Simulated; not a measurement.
# CdTe: energies, forces and stress near the listed structure, part 2 of 2

Aim: see how energy, forces, stress and gap of CdTe answer to random distortions, further strains and shifts, swapped elements. Nothing is relaxed unless a step says so.

DFT PBE, scalar-relativistic, plane waves, PAW.

## 6. Changing settings: dispersion d3bj

The COD entry's cell or inner coordinates are ideal or old and differ from later refinements, so a difference from it is no clean test against experiment.

Contents of input.yaml:

```yaml
crystal:
  lattice:
    - [0.0655102, 3.15214955, 3.2996116]
    - [3.3286489, 0.0299988, 3.335123]
    - [3.3394177, 3.19842975, 0.01923]
  atoms:
    - { symbol: Cd, position: [-0.0053322933, 0.0255288612, -0.0167862715] }
    - { symbol: Te, position: [0.7553322933, 0.7244711388, 0.7667862715] }
basis:
  ecutwfc: 420
kpoints:
  mp_grid: { grid: [8, 8, 8] }
hamiltonian:
  xc: pbe
  dispersion: d3bj
scf:
  occupations: { method: gaussian, width: 0.02 }
output:
  forces: true
  eigenvalues: true
  stress: true
```

Command:

```bash
> dft run input.yaml --threads 1 --pin off --max-ram 1331MiB --backend cpu --events-out ev --progress --plain --runs-dir out
```

Standard output:

```text
Warning: RAYON_NUM_THREADS=1 ignored (pool sized by the plan → 1); use --threads N
Engine: dft, aarch64-unknown-linux-gnu
Pseudopotentials: kind: paw
Pseudopotential: Cd, paw, valence charge 20, recommended cutoff 420 eV (normal), Cd.paw
Pseudopotential: Te, paw, valence charge 16, recommended cutoff 420 eV (normal), Te.paw
Functional definition: PBE
  parameter kappa = 0.804
  parameter beta = 0.06672455060314922
  exchange = pbe_x(kappa = kappa, mu = beta*pi^2/3)
  correlation = pbe_c(beta = beta)
Crystal: 2 atoms, lattice volume = 69.005 Å³
Basis set: ecut = 420 eV, 1357 PW (Γ), exchange–correlation on 64×64×64 points (8 copies of the dense FFT grid, shifted against one another)
Bands: 22, of which v1, the nominal top of the filled ones, is band 18 counted from 1 (17 counted from 0)
Symmetry: 1 space group operations
Space group: P1 (ITA 1), of the structure as read, at distance tolerance 4.1e-5 Å
k-points: 260 of 512 (time reversal used)
Non-local potential: Cd, projectors of the file, l = 0: 3, l = 1: 2, l = 2: 2, l = 3: 1
Non-local potential: Te, projectors of the file, l = 0: 2, l = 1: 2, l = 2: 2, l = 3: 2
PAW form: soft (Blöchl's): semilocal exchange-correlation on the pseudo side does not see the compensation charge
PAW one-centre angular grid: Cd, 590 points (default); XC on 64 Gauss nodes
PAW one-centre angular grid: Te, 590 points (default); XC on 64 Gauss nodes
Initial density: superposition of atomic densities (neutral atoms: chi_scale 0, normalization atom), corrected by the library's trained network
Initial wavefunctions: pseudopotential atomic-orbital guess
Functional: x = pbe(κ = 0.804, μ = 0.2195149727645171), c = pbe(β = 0.06672455060314922)
SCF iter   1: F=—  HF=-15235.871331 eV  |F-HF|=—  |Δ(HF+E_count)|=         —  Δρ=1.40e-3  dr2=3.29e-3  ethr=1.77e-3  ⟨swp⟩=6.2  Hψ=27432  notcnv=0
preconditioner: auto → none  [insulator: Δε(μ)=0.634 eV  Ē_g=11.388 eV  σ=0.020 eV  W_gap=1.00  n_scr=14 (ndim 8)  ℏωp=19.0 eV  f_vac=0.193  D(μ)=0.00/eV (n_scr^D=0)  ε∞_Penn≈3.8]
SCF iter   2: F=—  HF=-15235.870626 eV  |F-HF|=—  |Δ(HF+E_count)|=   7.05e-4  Δρ=5.45e-4  dr2=2.08e-4  ethr=9.15e-6  ⟨swp⟩=2.3  Hψ=11305  notcnv=0
SCF iter   3: F=—  HF=-15235.870669 eV  |F-HF|=—  |Δ(HF+E_count)|=   4.28e-5  Δρ=2.08e-4  dr2=2.89e-5  ethr=5.78e-7  ⟨swp⟩=3.0  Hψ=10443  notcnv=0
SCF iter   4: F=—  HF=-15235.870697 eV  |F-HF|=—  |Δ(HF+E_count)|=   2.80e-5  Δρ=7.91e-5  dr2=4.88e-6  ethr=8.03e-8  ⟨swp⟩=2.0  Hψ=7877  notcnv=0
SCF iter   5: F=—  HF=-15235.870707 eV  |F-HF|=—  |Δ(HF+E_count)|=   1.03e-5  Δρ=2.23e-5  dr2=2.84e-7  ethr=1.36e-8  ⟨swp⟩=2.0  Hψ=8060  notcnv=0
SCF iter   6: F=-15235.870708 eV  HF=-15235.870708 eV  |F-HF|=3.15e-8  |Δ(HF+E_count)|=   1.10e-6  Δρ=4.03e-6  dr2=1.14e-8  ethr=2.78e-10  ⟨swp⟩=6.6  Hψ=25544  notcnv=0
SCF 1 converged in 6 iterations: F = -15235.870708 eV  dr2 = 1.14e-8
SCF converged after 6 iterations
Free energy (F): -15235.870708 eV
Harris-Foulkes:  -15235.870708 eV  (|F-HF|=3.15e-8)
Internal energy: -15235.870708 eV  (E = F + TS)
E sigma→0 (E₀):  -15235.870708 eV
Fermi energy:    7.696443 eV
--- Per-component energies (eV) ---
  E_band       = -796.510746
  E_kinetic    = 685.753118
  E_local      = -5461.415049  (includes V_loc(G=0)·N_el)
  E_nonlocal   = -276.788456
  E_hartree    = 2751.179407
  E_xc         = -301.117017
  E_vxc        = -325.892246  (∫ρ·V_xc dr)
  E_paw        = -8745.862971  (= ΣΔE_a)
  E_vpaw       = -920.529326  (= ΣTr[D̂ρ^β])
  E_aug_tail   = -0.000175  (compensation charges beyond the density's cutoff)
  E_ewald      = -3886.946233
  E_disp       = -0.673333  (pairwise vdW)
  E_smearing   = -0.000000  (= −TS)
  E_closure    = 0.000000  (closes the sum)
  Σ components = -15235.870708   (vs F -15235.870708, Δ=0.00e0)
--- Forces (eV/Å), atoms counted from 1 ---
  atom   1  Cd    -0.53476615     0.65237407    -0.87156909
  atom   2  Te     0.53475700    -0.65236554     0.87154945
  max |Σ_I F_I| component: 1.96e-5 eV/Å
--- Stress (GPa, compression-positive) ---
        0.902518      -3.109994       1.843139
       -3.109994       1.123228      -1.383259
        1.843139      -1.383259       0.535882
  P = ⅓ Tr σ = 0.8539 GPa (8.539 kbar)
--- Band table (eV; the first three rows and the last of 260) ---
  k-point 0: bands = ["-94.8683", "-55.9428", "-55.9284", "-55.9227", "-28.7486", "-28.7319", "-28.7202", "-28.6919", "-28.6904", "-3.8865", "-1.0908", "-1.0038", "-0.9474", "-0.7656", "-0.7542", "7.0069", "7.3343", "7.3684", "8.0245", "11.7280", "11.9215", "12.2060"]
  k-point 1: bands = ["-94.8683", "-55.9428", "-55.9284", "-55.9227", "-28.7486", "-28.7319", "-28.7201", "-28.6919", "-28.6904", "-3.8351", "-1.0827", "-0.9990", "-0.9036", "-0.7643", "-0.7522", "6.1568", "6.9026", "7.2695", "8.8336", "11.7689", "12.0145", "12.4052"]
  k-point 2: bands = ["-94.8683", "-55.9428", "-55.9284", "-55.9227", "-28.7486", "-28.7319", "-28.7200", "-28.6919", "-28.6902", "-3.7107", "-1.0623", "-0.9907", "-0.7905", "-0.7501", "-0.7263", "4.7435", "6.6294", "7.0645", "9.1056", "12.1592", "12.5670", "12.7394"]
  k-point 259: bands = ["-94.8683", "-55.9428", "-55.9284", "-55.9227", "-28.7484", "-28.7320", "-28.7202", "-28.6914", "-28.6904", "-3.5127", "-1.0270", "-0.9597", "-0.7731", "-0.7303", "-0.4301", "3.0097", "6.4582", "6.7320", "9.1269", "11.9789", "13.1131", "14.2657"]
```

It took 64 s on 1 thread of an Arm CPU, shared host; peak memory 0.62 GiB.

| run | ending | energy change | pressure (GPa) | gap (eV) | force (eV/Å) | cycles | time |
| --- | --- | --- | --- | --- | --- | --- | --- |
| step 5 | converged | 0 | 2.7 | 0.66 | 1.22 | 6 | 62 s |
| variant | converged | -336.7 meV/atom (offset of the dispersion model) | 0.9 | 0.66 | 1.21 | 6 | 64 s |

Changing the dispersion term moves the energy by -336.7 meV/atom, and the pressure goes from 2.7 to 0.9 GPa. The dispersion term adds attraction between atoms and pulls the pressure down.

## 7. A random distortion, cell strained

What differs from the listed cell: strain xx, yy, zz, yz, xz, xy = -1.6, -2.0, -2.5, +0.4, +1.0, +0.2 %; atoms moved by 0.03 Å root mean square, at most 0.03 Å.

Contents of input.yaml:

```yaml
crystal:
  lattice:
    - [0.0387164, 3.15189315, 3.13843215]
    - [3.18714815, 0.01887745, 3.1582711]
    - [3.16176455, 3.1463485, 0.04426105]
  atoms:
    - { symbol: Cd, position: [0.0045335413, 0.0044929797, -0.0062620905] }
    - { symbol: Te, position: [0.7454664587, 0.7455070203, 0.7562620905] }
basis:
  ecutwfc: 420
kpoints:
  mp_grid: { grid: [8, 8, 8] }
hamiltonian:
  xc: pbe
scf:
  occupations: { method: gaussian, width: 0.02 }
output:
  forces: true
  stress: true
  eigenvalues: true
```

Command:

```bash
> dft run input.yaml --threads 1 --pin off --max-ram 1331MiB --backend cpu --events-out ev --progress --plain --runs-dir out
```

Standard output:

```text
Warning: RAYON_NUM_THREADS=1 ignored (pool sized by the plan → 1); use --threads N
[... 9 set-up lines as earlier in the session ...]
Crystal: 2 atoms, lattice volume = 61.929 Å³
Basis set: ecut = 420 eV, 1243 PW (Γ), exchange–correlation on 60×60×60 points (8 copies of the dense FFT grid, shifted against one another)
Bands: 22, of which v1, the nominal top of the filled ones, is band 18 counted from 1 (17 counted from 0)
[... 1 set-up line as earlier in the session ...]
Space group: P1 (ITA 1), of the structure as read, at distance tolerance 4.0e-5 Å
k-points: 260 of 512 (time reversal used)
[... 8 set-up lines as earlier in the session ...]
SCF iter   1: F=—  HF=-15235.096020 eV  |F-HF|=—  |Δ(HF+E_count)|=         —  Δρ=1.30e-3  dr2=2.28e-3  ethr=1.77e-3  ⟨swp⟩=6.2  Hψ=27544  notcnv=0
preconditioner: auto → none  [insulator: Δε(μ)=0.981 eV  Ē_g=11.833 eV  σ=0.020 eV  W_gap=1.00  n_scr=14 (ndim 8)  ℏωp=20.0 eV  f_vac=0.161  D(μ)=0.00/eV (n_scr^D=0)  ε∞_Penn≈3.9]
SCF iter   2: F=—  HF=-15235.095472 eV  |F-HF|=—  |Δ(HF+E_count)|=   5.48e-4  Δρ=5.34e-4  dr2=1.76e-4  ethr=6.34e-6  ⟨swp⟩=2.4  Hψ=11303  notcnv=0
SCF iter   3: F=—  HF=-15235.095495 eV  |F-HF|=—  |Δ(HF+E_count)|=   2.35e-5  Δρ=2.00e-4  dr2=2.46e-5  ethr=4.89e-7  ⟨swp⟩=2.8  Hψ=10111  notcnv=0
SCF iter   4: F=—  HF=-15235.095520 eV  |F-HF|=—  |Δ(HF+E_count)|=   2.48e-5  Δρ=6.62e-5  dr2=2.28e-6  ethr=6.83e-8  ⟨swp⟩=2.0  Hψ=7992  notcnv=0
iter 5 did not close the SCF: its close was put off for the readings that it lacked (scf_convergence_deferred on its scf_iter line)
SCF iter   5: F=-15235.095527 eV  HF=-15235.095527 eV  |F-HF|=2.54e-7  |Δ(HF+E_count)|=   6.30e-6  Δρ=1.48e-5  dr2=9.22e-8  ethr=6.33e-9  ⟨swp⟩=2.0  Hψ=8060  notcnv=0
SCF iter   6: F=-15235.095527 eV  HF=-15235.095527 eV  |F-HF|=1.51e-10  |Δ(HF+E_count)|=   3.11e-7  Δρ=3.29e-6  dr2=7.28e-9  ethr=2.56e-10  ⟨swp⟩=3.1  Hψ=22053  notcnv=0
SCF 1 converged in 6 iterations: F = -15235.095527 eV  dr2 = 7.28e-9
SCF converged after 6 iterations
Free energy (F): -15235.095527 eV
Harris-Foulkes:  -15235.095527 eV  (|F-HF|=1.51e-10)
Internal energy: -15235.095527 eV  (E = F + TS)
E sigma→0 (E₀):  -15235.095527 eV
Fermi energy:    9.442228 eV
--- Per-component energies (eV) ---
  E_band       = -749.454540
  E_kinetic    = 687.954213
  E_local      = -5212.283348  (includes V_loc(G=0)·N_el)
  E_nonlocal   = -276.842484
  E_hartree    = 2649.605919
  E_xc         = -302.401875
  E_vxc        = -327.671219  (∫ρ·V_xc dr)
  E_paw        = -8745.532906  (= ΣΔE_a)
  E_vpaw       = -919.824715  (= ΣTr[D̂ρ^β])
  E_aug_tail   = -0.000180  (compensation charges beyond the density's cutoff)
  E_ewald      = -4035.594865
  E_smearing   = -0.000000  (= −TS)
  E_closure    = 0.000000  (closes the sum)
  Σ components = -15235.095527   (vs F -15235.095527, Δ=0.00e0)
--- Forces (eV/Å), atoms counted from 1 ---
  atom   1  Cd     0.00944419    -0.14453617    -0.39965090
  atom   2  Te    -0.00944508     0.14452404     0.39962457
  max |Σ_I F_I| component: 2.63e-5 eV/Å
--- Stress (GPa, compression-positive) ---
        8.127686      -1.740875      -0.875753
       -1.740875       8.181340      -0.081732
       -0.875753      -0.081732       8.107551
  P = ⅓ Tr σ = 8.1389 GPa (81.389 kbar)
--- Band table (eV; the first three rows and the last of 260) ---
  k-point 0: bands = ["-93.5133", "-54.5819", "-54.5778", "-54.5728", "-27.3872", "-27.3845", "-27.3719", "-27.3688", "-27.3637", "-2.8926", "0.1849", "0.2227", "0.2534", "0.5563", "0.5614", "8.8190", "8.8535", "8.9453", "9.9392", "13.2763", "13.4594", "13.5422"]
  k-point 1: bands = ["-93.5132", "-54.5819", "-54.5778", "-54.5728", "-27.3871", "-27.3845", "-27.3719", "-27.3687", "-27.3636", "-2.8204", "0.2000", "0.2412", "0.2966", "0.5553", "0.5608", "7.6607", "8.6475", "8.6988", "10.7438", "13.4900", "13.5249", "13.7511"]
  k-point 2: bands = ["-93.5132", "-54.5819", "-54.5778", "-54.5729", "-27.3870", "-27.3845", "-27.3719", "-27.3686", "-27.3634", "-2.6450", "0.2336", "0.2705", "0.4697", "0.5566", "0.5647", "5.9769", "8.2853", "8.3716", "10.9304", "13.8571", "14.1114", "14.4512"]
  k-point 259: bands = ["-93.5132", "-54.5819", "-54.5778", "-54.5729", "-27.3868", "-27.3845", "-27.3718", "-27.3686", "-27.3632", "-2.4232", "0.2681", "0.2895", "0.5654", "0.5796", "0.9785", "3.9370", "7.9264", "8.1228", "10.8476", "14.0039", "14.1586", "15.9564"]
```

It took 57 s on 1 thread of an Arm CPU, shared host; peak memory 0.58 GiB.

## 8. Variant: ecutwfc 200 eV, xc_grid 4

input.yaml: that of step 7 with these lines changed.

```diff
@@ -9,3 +9,4 @@
 basis:
-  ecutwfc: 420
+  ecutwfc: "200 eV"
+  xc_grid: 4
 kpoints:
@@ -18,3 +19,3 @@
   forces: true
+  eigenvalues: true
   stress: true
-  eigenvalues: true
```

Command:

```bash
> dft run input.yaml --threads 1 --pin off --max-ram 1331MiB --backend cpu --events-out ev --progress --plain --runs-dir out
```

Standard output:

```text
Warning: basis.ecutwfc = 200 eV is below the records' recommended 420 eV, and the density's cutoff is lower with it unless basis.ecutrho_ratio is high enough to keep the records' density cutoff: compare with a run at a higher cutoff
Warning: RAYON_NUM_THREADS=1 ignored (pool sized by the plan → 1); use --threads N
[... 9 set-up lines as earlier in the session ...]
Crystal: 2 atoms, lattice volume = 61.929 Å³
Basis set: ecut = 200 eV, 403 PW (Γ), exchange–correlation on 96×96×96 points (64 copies of the dense FFT grid, shifted against one another)
Bands: 22, of which v1, the nominal top of the filled ones, is band 18 counted from 1 (17 counted from 0)
[... 2 set-up lines as earlier in the session ...]
k-points: 260 of 512 (time reversal used)
[... 8 set-up lines as earlier in the session ...]
SCF iter   1: F=—  HF=-15216.755676 eV  |F-HF|=—  |Δ(HF+E_count)|=         —  Δρ=1.04e-1  dr2=3.21e0  ethr=1.77e-3  ⟨swp⟩=6.0  Hψ=23946  notcnv=0
preconditioner: auto → none  [insulator: Δε(μ)=0.768 eV  Ē_g=11.503 eV  σ=0.020 eV  W_gap=1.00  n_scr=14 (ndim 8)  ℏωp=20.0 eV  f_vac=0.164  D(μ)=0.00/eV (n_scr^D=0)  ε∞_Penn≈4.0]
SCF iter   2: F=—  HF=-15214.835957 eV  |F-HF|=—  |Δ(HF+E_count)|=    1.92e0  Δρ=2.43e-2  dr2=2.14e-1  ethr=1.77e-3  ⟨swp⟩=2.0  Hψ=13520  notcnv=0
SCF iter   3: F=—  HF=-15214.749671 eV  |F-HF|=—  |Δ(HF+E_count)|=   8.63e-2  Δρ=1.15e-2  dr2=3.27e-2  ethr=5.96e-4  ⟨swp⟩=2.4  Hψ=10832  notcnv=0
SCF iter   4: F=—  HF=-15214.742766 eV  |F-HF|=—  |Δ(HF+E_count)|=   6.91e-3  Δρ=2.16e-3  dr2=4.94e-3  ethr=9.09e-5  ⟨swp⟩=2.0  Hψ=9134  notcnv=0
SCF iter   5: F=—  HF=-15214.741154 eV  |F-HF|=—  |Δ(HF+E_count)|=   1.61e-3  Δρ=4.47e-4  dr2=1.20e-4  ethr=1.37e-5  ⟨swp⟩=2.0  Hψ=9101  notcnv=0
SCF iter   6: F=—  HF=-15214.741172 eV  |F-HF|=—  |Δ(HF+E_count)|=   1.75e-5  Δρ=6.53e-5  dr2=1.96e-6  ethr=3.33e-7  ⟨swp⟩=2.5  Hψ=10127  notcnv=0
SCF iter   7: F=—  HF=-15214.741008 eV  |F-HF|=—  |Δ(HF+E_count)|=   1.64e-4  Δρ=1.20e-5  dr2=1.06e-7  ethr=5.43e-9  ⟨swp⟩=2.6  Hψ=10281  notcnv=0
SCF iter   8: F=-15214.741008 eV  HF=-15214.741008 eV  |F-HF|=4.51e-9  |Δ(HF+E_count)|=   2.02e-8  Δρ=3.96e-6  dr2=7.74e-9  ethr=2.78e-10  ⟨swp⟩=4.0  Hψ=17271  notcnv=0
SCF 1 converged in 8 iterations: F = -15214.741008 eV  dr2 = 7.74e-9
SCF converged after 8 iterations
Free energy (F): -15214.741008 eV
Harris-Foulkes:  -15214.741008 eV  (|F-HF|=4.51e-9)
Internal energy: -15214.741008 eV  (E = F + TS)
E sigma→0 (E₀):  -15214.741008 eV
Fermi energy:    9.275257 eV
--- Per-component energies (eV) ---
  E_band       = -800.543859
  E_kinetic    = 757.164852
  E_local      = -5169.179923  (includes V_loc(G=0)·N_el)
  E_nonlocal   = -317.460590
  E_hartree    = 2597.566666
  E_xc         = -315.329062
  E_vxc        = -344.124671  (∫ρ·V_xc dr)
  E_paw        = -8731.886750  (= ΣΔE_a)
  E_vpaw       = -922.060561  (= ΣTr[D̂ρ^β])
  E_aug_tail   = -0.021336  (compensation charges beyond the density's cutoff)
  E_ewald      = -4035.594865
  E_smearing   = -0.000000  (= −TS)
  E_closure    = -0.000000  (closes the sum)
  Σ components = -15214.741008   (vs F -15214.741008, Δ=0.00e0)
--- Forces (eV/Å), atoms counted from 1 ---
  atom   1  Cd    -0.01488311    -0.21934829    -0.52330744
  atom   2  Te     0.01489732     0.21936803     0.52329851
  max |Σ_I F_I| component: 1.97e-5 eV/Å
--- Stress (GPa, compression-positive) ---
        9.032096      -2.551516      -0.946905
       -2.551516       8.931500      -0.054211
       -0.946905      -0.054211       8.717943
  P = ⅓ Tr σ = 8.8938 GPa (88.938 kbar)
--- Band table (eV; the first three rows and the last of 260) ---
  k-point 0: bands = ["-97.1724", "-57.6172", "-57.5904", "-57.5716", "-29.0275", "-28.9953", "-28.9155", "-28.8017", "-28.7721", "-3.0648", "-0.7883", "-0.7192", "-0.6650", "-0.5864", "-0.5354", "8.7185", "8.7438", "8.8467", "9.7039", "13.4767", "13.6723", "13.7492"]
  k-point 1: bands = ["-97.1192", "-57.5640", "-57.5424", "-57.4849", "-28.8698", "-28.8528", "-28.7507", "-28.7219", "-28.6527", "-3.0010", "-0.6775", "-0.5797", "-0.5129", "-0.3373", "-0.2769", "7.5444", "8.5866", "8.6356", "10.5974", "13.6424", "13.7460", "13.9709"]
  k-point 2: bands = ["-97.1298", "-57.5670", "-57.5417", "-57.5234", "-28.8665", "-28.8512", "-28.8122", "-28.7573", "-28.7358", "-2.8675", "-0.6794", "-0.5981", "-0.4345", "-0.3199", "-0.3065", "5.8774", "8.2382", "8.3209", "10.8354", "14.0434", "14.2984", "14.4563"]
  k-point 259: bands = ["-97.1477", "-57.5963", "-57.5619", "-57.5530", "-28.9994", "-28.9694", "-28.8032", "-28.7565", "-28.7082", "-2.6744", "-0.7301", "-0.6379", "-0.5042", "-0.4551", "0.2015", "3.9414", "7.8979", "8.0745", "10.7508", "14.1510", "14.3117", "15.9733"]
```

It took 25 s on 1 thread of an Arm CPU, shared host; peak memory 0.44 GiB.

| run | ending | energy change | pressure (GPa) | gap (eV) | force (eV/Å) | cycles | time |
| --- | --- | --- | --- | --- | --- | --- | --- |
| step 7 | converged | 0 | 8.1 | 0.99 | 0.43 | 6 | 57 s |
| variant | converged | +10.18 eV/atom | 8.9 | 0.86 | 0.57 | 8 | 25 s |

Changing the cutoff and numerical grids moves the energy by +10.18 eV/atom, and the pressure goes from 8.1 to 8.9 GPa, the gap on the mesh goes from 0.99 to 0.86 eV and the largest force goes from 0.43 to 0.57 eV/Å. The log warns that the cutoff is under what these potentials recommend, so the shift holds truncation error. Cost: 8 SCF cycles against 6, 25 s against 57 s. These settings are too coarse to quote as the system's properties.

## 9. Summary of results

What follows sums up all 2 parts.

| step | case | energy (meV/atom) | pressure (GPa) | largest force (eV/Å) | gap on the mesh (eV) |
| --- | --- | --- | --- | --- | --- |
|  | listed cell, run earlier | 0 | 4.2 | 0.00 | 0.87 |
| 3 | substitution of an element, cell strained: Te → Se | n/a | 3.0 | 0.00 | 0.61 |
| 4 | a change within a subgroup | -21.5 | -0.5 | 0.47 | 0.50 |
| 5 | a random distortion, cell strained | +30.7 | 2.7 | 1.22 | 0.66 |
| 7 | a random distortion, cell strained | +81.6 | 8.1 | 0.43 | 0.99 |

Energies are counted from the listed cell, with the smearing taken to zero. Other atoms or functionals have another zero of energy (n/a). 

**Reading.** At the listed geometry the pressure is 4.2 GPa and the largest force 0.00 eV/Å: not this functional's equilibrium. Step 4 lies 21.5 meV/atom under the listed cell, so the listed cell is not the lowest arrangement at this level. The costliest is step 7, at 82 meV/atom. Among the distorted cells of the listed formula and level the largest force, 1.22 eV/Å, comes in step 5, shared by 2 atoms. Among the distorted cells of the listed formula and level the gap runs from 0.50 eV to 0.99 eV. These runs have no spin-orbit coupling; with Te it would split and shift bands.

These are semilocal Kohn-Sham gaps, which aren't the measured quantity. Such gaps usually fall short of the measured ones; spin-orbit coupling, left out here, narrows gaps with Te, so the two errors partly cancel.
